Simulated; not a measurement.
# Na: a listed cell, distorted in several ways

A set of self-consistent runs on Na under random distortions, further strains and shifts, distortions that keep the symmetry, other functionals, to map its energy surface near the listed cell.

Method: DFT PBEsol, scalar-relativistic, plane waves, PAW.

1 further run of the same task is left out (set aside as unsound or not needed).

## Step 1: The structure to begin with

Symmetry: Im-3m, No. 229, cubic system. The conventional cell has a = 4.235 Å, b = 4.235 Å, c = 4.235 Å, α = 90.00°, β = 90.00°, γ = 90.00°. Na (site symmetry m-3m) is surrounded by 8 Na at 3.67 Å.

As a file:

```cif
data_structure
_symmetry_space_group_name_H-M 'P 1'
_symmetry_Int_Tables_number 1
_cell_length_a 3.6676
_cell_length_b 3.6676
_cell_length_c 3.6676
_cell_angle_alpha 109.471
_cell_angle_beta 109.471
_cell_angle_gamma 109.471
_cell_volume 37.98
loop_
_atom_site_label
_atom_site_type_symbol
_atom_site_fract_x
_atom_site_fract_y
_atom_site_fract_z
_atom_site_occupancy
Na1 Na 0.00000 0.00000 0.00000 1
```

The structure comes from the Crystallography Open Database.

## Step 2: A distortion that keeps the symmetry

Against the listed cell: strain xx, yy, zz, yz, xz, xy = +4.9, +4.9, +4.9, +0.0, +0.0, +0.0 %.

Contents of input.yaml:

```yaml
crystal:
  lattice:
    - [-2.221490425, 2.221490425, 2.221490425]
    - [2.221490425, -2.221490425, 2.221490425]
    - [2.221490425, 2.221490425, -2.221490425]
  atoms:
    - { symbol: Na, position: [0.0, 0.0, 0.0] }
basis:
  ecutwfc: 420
kpoints:
  mp_grid: { grid: [14, 14, 14] }
hamiltonian:
  xc: pbesol
scf:
  occupations: { method: gaussian, width: 0.1 }
output:
  forces: true
  stress: true
  eigenvalues: true
```

On the command line:

```console
$ dft run input.yaml --threads 1 --pin off --max-ram 1331MiB --backend cpu --events-out ev --progress --plain --runs-dir out
```

The log of the run, cut to the lines that bear on the results:

```text
Warning: RAYON_NUM_THREADS=1 ignored (pool sized by the plan → 1); use --threads N
[...]
Pseudopotentials: kind: paw
Pseudopotential: Na, paw, valence charge 9, recommended cutoff 420 eV (normal), Na.paw
Functional definition: PBEsol
[...]
Crystal: 1 atoms, lattice volume = 43.852 Å³
Basis set: ecut = 420 eV, 887 PW (Γ), exchange–correlation on 54×54×54 points (8 copies of the dense FFT grid, shifted against one another)
Bands: 9, of which v1, the nominal top of the filled ones, is band 5 counted from 1 (4 counted from 0)
Symmetry: 48 space group operations
Space group: Im-3m (ITA 229), of the structure as read, at distance tolerance 3.5e-5 Å
k-points: 104 of 2744
[...]
SCF iter   1: F=—  HF=-1475.841871 eV  |F-HF|=—  |Δ(HF+E_count)|=         —  Δρ=1.34e-3  dr2=3.42e-4  ethr=1.77e-3  ⟨swp⟩=5.0  Hψ=5948  notcnv=0
[...]
SCF iter   6: F=-1475.841433 eV  HF=-1475.841433 eV  |F-HF|=3.66e-8  |Δ(HF+E_count)|=   1.02e-6  Δρ=1.00e-5  dr2=3.48e-8  ethr=1.11e-9  ⟨swp⟩=3.8  Hψ=3714  notcnv=0
[...]
SCF converged after 6 iterations
Free energy (F): -1475.841433 eV
[...]
E sigma→0 (E₀):  -1475.839829 eV
Entropy (-TS):   -0.003208 eV (-3.208 meV/atom)
Fermi energy:    1.042673 eV
[...]
--- Forces (eV/Å), atoms counted from 1 ---
  atom   1  Na     0.00000000    -0.00000000    -0.00000000
[...]
--- Stress (GPa, compression-positive) ---
       -1.055847      -0.000000      -0.000000
       -0.000000      -1.055847      -0.000000
       -0.000000       0.000000      -1.055847
  P = ⅓ Tr σ = -1.0558 GPa (-10.558 kbar)
--- Band table (eV; the first three rows and the last of 104) ---
  k-point 0: bands = ["-51.8041", "-23.8752", "-23.8752", "-23.8752", "-1.8703", "11.7353", "11.7353", "11.7353", "12.6517"]
[...]
```

Wall time 4.1 s (1 thread of an x86-64 CPU, shared host); peak memory 0.33 GiB.

## Step 3: Another functional, on a distorted cell: PBE

Against the listed cell: strain xx, yy, zz, yz, xz, xy = -1.1, -1.1, -1.1, +0.0, +0.0, +0.0 %.

Contents of input.yaml:

```yaml
crystal:
  lattice:
    - [-2.094609825, 2.094609825, 2.094609825]
    - [2.094609825, -2.094609825, 2.094609825]
    - [2.094609825, 2.094609825, -2.094609825]
  atoms:
    - { symbol: Na, position: [0.0, 0.0, 0.0] }
basis:
  ecutwfc: 420
kpoints:
  mp_grid: { grid: [14, 14, 14] }
hamiltonian:
  xc: pbe
scf:
  occupations: { method: gaussian, width: 0.1 }
output:
  forces: true
  stress: true
  eigenvalues: true
  populations: true
```

On the command line:

```console
$ dft run input.yaml --threads 1 --pin off --max-ram 1331MiB --backend cpu --events-out ev --progress --plain --runs-dir out
```

The log of the run, cut to the lines that bear on the results:

```text
Warning: RAYON_NUM_THREADS=1 ignored (pool sized by the plan → 1); use --threads N
[...]
Pseudopotentials: kind: paw
Pseudopotential: Na, paw, valence charge 9, recommended cutoff 420 eV (normal), Na.paw
Functional definition: PBE
[...]
Crystal: 1 atoms, lattice volume = 36.759 Å³
Basis set: ecut = 420 eV, 683 PW (Γ), exchange–correlation on 50×50×50 points (8 copies of the dense FFT grid, shifted against one another)
Bands: 9, of which v1, the nominal top of the filled ones, is band 5 counted from 1 (4 counted from 0)
Symmetry: 48 space group operations
Space group: Im-3m (ITA 229), of the structure as read, at distance tolerance 3.3e-5 Å
k-points: 104 of 2744
[...]
SCF iter   1: F=—  HF=-1486.417282 eV  |F-HF|=—  |Δ(HF+E_count)|=         —  Δρ=4.80e-4  dr2=4.25e-5  ethr=1.77e-3  ⟨swp⟩=4.9  Hψ=5988  notcnv=0
[...]
SCF iter   6: F=-1486.417185 eV  HF=-1486.417185 eV  |F-HF|=1.06e-9  |Δ(HF+E_count)|=   9.65e-9  Δρ=2.44e-6  dr2=1.12e-9  ethr=2.28e-10  ⟨swp⟩=3.2  Hψ=3419  notcnv=0
[...]
SCF converged after 6 iterations
Free energy (F): -1486.417185 eV
[...]
E sigma→0 (E₀):  -1486.415673 eV
Entropy (-TS):   -0.003025 eV (-3.025 meV/atom)
Fermi energy:    1.751438 eV
[...]
--- Forces (eV/Å), atoms counted from 1 ---
  atom   1  Na     0.00000000    -0.00000000    -0.00000000
[...]
--- Stress (GPa, compression-positive) ---
        0.042440      -0.000000       0.000000
       -0.000000       0.042440       0.000000
       -0.000000       0.000000       0.042440
  P = ⅓ Tr σ = 0.0424 GPa (0.424 kbar)
--- Band table (eV; the first three rows and the last of 104) ---
  k-point 0: bands = ["-51.2149", "-23.1185", "-23.1185", "-23.1185", "-1.5162", "13.5618", "13.5618", "13.5618", "14.5672"]
[...]
--- Löwdin populations: 1 site ---
  site symbol       q [e]
     0     Na      8.9648
  spilling = 0.003915 (of n_electrons = 9.000000)
```

Run time: 4.2 s. Hardware: 1 thread of an x86-64 CPU, shared host; peak memory 0.31 GiB.

Site by site:

```
atom  Löwdin electrons
 Na1              8.96
```

## Step 4: A change within the space group

What differs from the listed cell: strain xx, yy, zz, yz, xz, xy = +0.9, +0.9, +0.9, +0.0, +0.0, +0.0 %.

Contents of input.yaml:

```yaml
crystal:
  lattice:
    - [-2.13676925, 2.13676925, 2.13676925]
    - [2.13676925, -2.13676925, 2.13676925]
    - [2.13676925, 2.13676925, -2.13676925]
  atoms:
    - { symbol: Na, position: [0.0, 0.0, 0.0] }
basis:
  ecutwfc: 420
kpoints:
  mp_grid: { grid: [14, 14, 14] }
hamiltonian:
  xc: pbesol
scf:
  occupations: { method: gaussian, width: 0.1 }
output:
  forces: true
  stress: true
  eigenvalues: true
```

On the command line:

```console
$ dft run input.yaml --threads 1 --pin off --max-ram 1331MiB --backend cpu --events-out ev --progress --plain --runs-dir out
```

The log of the run, cut to the lines that bear on the results:

```text
Warning: RAYON_NUM_THREADS=1 ignored (pool sized by the plan → 1); use --threads N
[...]
Pseudopotentials: kind: paw
Pseudopotential: Na, paw, valence charge 9, recommended cutoff 420 eV (normal), Na.paw
Functional definition: PBEsol
[...]
Crystal: 1 atoms, lattice volume = 39.024 Å³
Basis set: ecut = 420 eV, 767 PW (Γ), exchange–correlation on 50×50×50 points (8 copies of the dense FFT grid, shifted against one another)
Bands: 9, of which v1, the nominal top of the filled ones, is band 5 counted from 1 (4 counted from 0)
Symmetry: 48 space group operations
Space group: Im-3m (ITA 229), of the structure as read, at distance tolerance 3.4e-5 Å
k-points: 104 of 2744
[...]
SCF iter   1: F=—  HF=-1475.866246 eV  |F-HF|=—  |Δ(HF+E_count)|=         —  Δρ=1.55e-3  dr2=4.17e-4  ethr=1.77e-3  ⟨swp⟩=4.9  Hψ=5972  notcnv=0
[...]
SCF iter   6: F=-1475.865757 eV  HF=-1475.865757 eV  |F-HF|=1.06e-8  |Δ(HF+E_count)|=   5.36e-9  Δρ=8.85e-6  dr2=1.55e-8  ethr=8.66e-10  ⟨swp⟩=3.3  Hψ=3593  notcnv=0
[...]
SCF converged after 6 iterations
Free energy (F): -1475.865757 eV
[...]
E sigma→0 (E₀):  -1475.864213 eV
Entropy (-TS):   -0.003088 eV (-3.088 meV/atom)
Fermi energy:    1.479837 eV
[...]
--- Forces (eV/Å), atoms counted from 1 ---
  atom   1  Na    -0.00000000     0.00000000     0.00000000
[...]
--- Stress (GPa, compression-positive) ---
       -0.502338       0.000000      -0.000000
        0.000000      -0.502338      -0.000000
        0.000000      -0.000000      -0.502338
  P = ⅓ Tr σ = -0.5023 GPa (-5.023 kbar)
--- Band table (eV; the first three rows and the last of 104) ---
  k-point 0: bands = ["-51.2599", "-23.3285", "-23.3285", "-23.3285", "-1.6607", "12.8904", "12.8904", "12.8904", "13.8710"]
[...]
```

Wall time 4 s (1 thread of an x86-64 CPU, shared host); peak memory 0.31 GiB.

## Step 5: A change within the space group

What differs from the listed cell: strain xx, yy, zz, yz, xz, xy = -2.9, -2.9, -2.9, +0.0, +0.0, +0.0 %.

Contents of input.yaml:

```yaml
crystal:
  lattice:
    - [-2.055139625, 2.055139625, 2.055139625]
    - [2.055139625, -2.055139625, 2.055139625]
    - [2.055139625, 2.055139625, -2.055139625]
  atoms:
    - { symbol: Na, position: [0.0, 0.0, 0.0] }
basis:
  ecutwfc: 420
kpoints:
  mp_grid: { grid: [14, 14, 14] }
hamiltonian:
  xc: pbesol
scf:
  occupations: { method: gaussian, width: 0.1 }
output:
  forces: true
  stress: true
  eigenvalues: true
  populations: true
```

On the command line:

```console
$ dft run input.yaml --threads 1 --pin off --max-ram 1331MiB --backend cpu --events-out ev --progress --plain --runs-dir out
```

The log of the run, cut to the lines that bear on the results:

```text
Warning: RAYON_NUM_THREADS=1 ignored (pool sized by the plan → 1); use --threads N
[...]
Pseudopotentials: kind: paw
Pseudopotential: Na, paw, valence charge 9, recommended cutoff 420 eV (normal), Na.paw
Functional definition: PBEsol
[...]
Crystal: 1 atoms, lattice volume = 34.720 Å³
Basis set: ecut = 420 eV, 675 PW (Γ), exchange–correlation on 48×48×48 points (8 copies of the dense FFT grid, shifted against one another)
Bands: 9, of which v1, the nominal top of the filled ones, is band 5 counted from 1 (4 counted from 0)
Symmetry: 48 space group operations
Space group: Im-3m (ITA 229), of the structure as read, at distance tolerance 3.3e-5 Å
k-points: 104 of 2744
[...]
SCF iter   1: F=—  HF=-1475.869092 eV  |F-HF|=—  |Δ(HF+E_count)|=         —  Δρ=1.77e-3  dr2=4.81e-4  ethr=1.77e-3  ⟨swp⟩=5.0  Hψ=5986  notcnv=0
[...]
SCF iter   6: F=-1475.868535 eV  HF=-1475.868535 eV  |F-HF|=1.15e-8  |Δ(HF+E_count)|=   7.78e-8  Δρ=8.60e-6  dr2=1.01e-8  ethr=1.11e-9  ⟨swp⟩=4.9  Hψ=3465  notcnv=0
[...]
SCF converged after 6 iterations
Free energy (F): -1475.868535 eV
[...]
E sigma→0 (E₀):  -1475.867046 eV
Entropy (-TS):   -0.002977 eV (-2.977 meV/atom)
Fermi energy:    1.976500 eV
[...]
--- Forces (eV/Å), atoms counted from 1 ---
  atom   1  Na     0.00000000     0.00000000     0.00000000
[...]
--- Stress (GPa, compression-positive) ---
        0.375925      -0.000000      -0.000000
        0.000000       0.375925      -0.000000
        0.000000      -0.000000       0.375925
  P = ⅓ Tr σ = 0.3759 GPa (3.759 kbar)
--- Band table (eV; the first three rows and the last of 104) ---
  k-point 0: bands = ["-50.6740", "-22.7379", "-22.7379", "-22.7379", "-1.4092", "14.1461", "14.1461", "14.1461", "15.1982"]
[...]
--- Löwdin populations: 1 site ---
  site symbol       q [e]
     0     Na      8.9646
  spilling = 0.003938 (of n_electrons = 9.000000)
```

Run time: 4.1 s. Hardware: 1 thread of an x86-64 CPU, shared host; peak memory 0.31 GiB.

By site:

```
atom  Löwdin electrons
 Na1              8.96
```

## Step 6: A distortion that keeps the symmetry

The change: strain xx, yy, zz, yz, xz, xy = +4.6, +4.6, +4.6, +0.0, +0.0, +0.0 %.

Contents of input.yaml:

```yaml
crystal:
  lattice:
    - [-2.214883825, 2.214883825, 2.214883825]
    - [2.214883825, -2.214883825, 2.214883825]
    - [2.214883825, 2.214883825, -2.214883825]
  atoms:
    - { symbol: Na, position: [0.0, 0.0, 0.0] }
basis:
  ecutwfc: 420
kpoints:
  mp_grid: { grid: [12, 12, 12] }
hamiltonian:
  xc: pbesol
scf:
  occupations: { method: gaussian, width: 0.1 }
output:
  forces: true
  stress: true
  eigenvalues: true
  populations: true
```

On the command line:

```console
$ dft run input.yaml --threads 1 --pin off --max-ram 1331MiB --backend cpu --events-out ev --progress --plain --runs-dir out
```

The log of the run, cut to the lines that bear on the results:

```text
Warning: RAYON_NUM_THREADS=1 ignored (pool sized by the plan → 1); use --threads N
[...]
Pseudopotentials: kind: paw
Pseudopotential: Na, paw, valence charge 9, recommended cutoff 420 eV (normal), Na.paw
Functional definition: PBEsol
[...]
Crystal: 1 atoms, lattice volume = 43.462 Å³
Basis set: ecut = 420 eV, 887 PW (Γ), exchange–correlation on 54×54×54 points (8 copies of the dense FFT grid, shifted against one another)
Bands: 9, of which v1, the nominal top of the filled ones, is band 5 counted from 1 (4 counted from 0)
Symmetry: 48 space group operations
Space group: Im-3m (ITA 229), of the structure as read, at distance tolerance 3.5e-5 Å
k-points: 72 of 1728
[...]
SCF iter   1: F=—  HF=-1475.842693 eV  |F-HF|=—  |Δ(HF+E_count)|=         —  Δρ=1.36e-3  dr2=3.51e-4  ethr=1.77e-3  ⟨swp⟩=5.0  Hψ=4115  notcnv=0
[...]
SCF iter   6: F=-1475.842247 eV  HF=-1475.842247 eV  |F-HF|=2.58e-10  |Δ(HF+E_count)|=   2.18e-8  Δρ=1.02e-6  dr2=1.50e-10  ethr=2.43e-10  ⟨swp⟩=3.3  Hψ=2430  notcnv=0
[...]
SCF converged after 6 iterations
Free energy (F): -1475.842247 eV
[...]
E sigma→0 (E₀):  -1475.840284 eV
Entropy (-TS):   -0.003927 eV (-3.927 meV/atom)
Fermi energy:    1.062056 eV
[...]
--- Forces (eV/Å), atoms counted from 1 ---
  atom   1  Na     0.00000000    -0.00000000    -0.00000000
[...]
--- Stress (GPa, compression-positive) ---
       -1.017102      -0.000000       0.000000
       -0.000000      -1.017102      -0.000000
        0.000000      -0.000000      -1.017102
  P = ⅓ Tr σ = -1.0171 GPa (-10.171 kbar)
--- Band table (eV; the first three rows and the last of 72) ---
  k-point 0: bands = ["-51.7645", "-23.8354", "-23.8354", "-23.8354", "-1.8557", "11.8204", "11.8204", "11.8204", "12.7415"]
[...]
--- Löwdin populations: 1 site ---
  site symbol       q [e]
     0     Na      8.9617
  spilling = 0.004259 (of n_electrons = 9.000000)
```

It took 3.8 s on 1 thread of an x86-64 CPU, shared host; peak memory 0.31 GiB.

Site by site:

```
atom  Löwdin electrons
 Na1              8.96
```

[end of part 1 of 2]
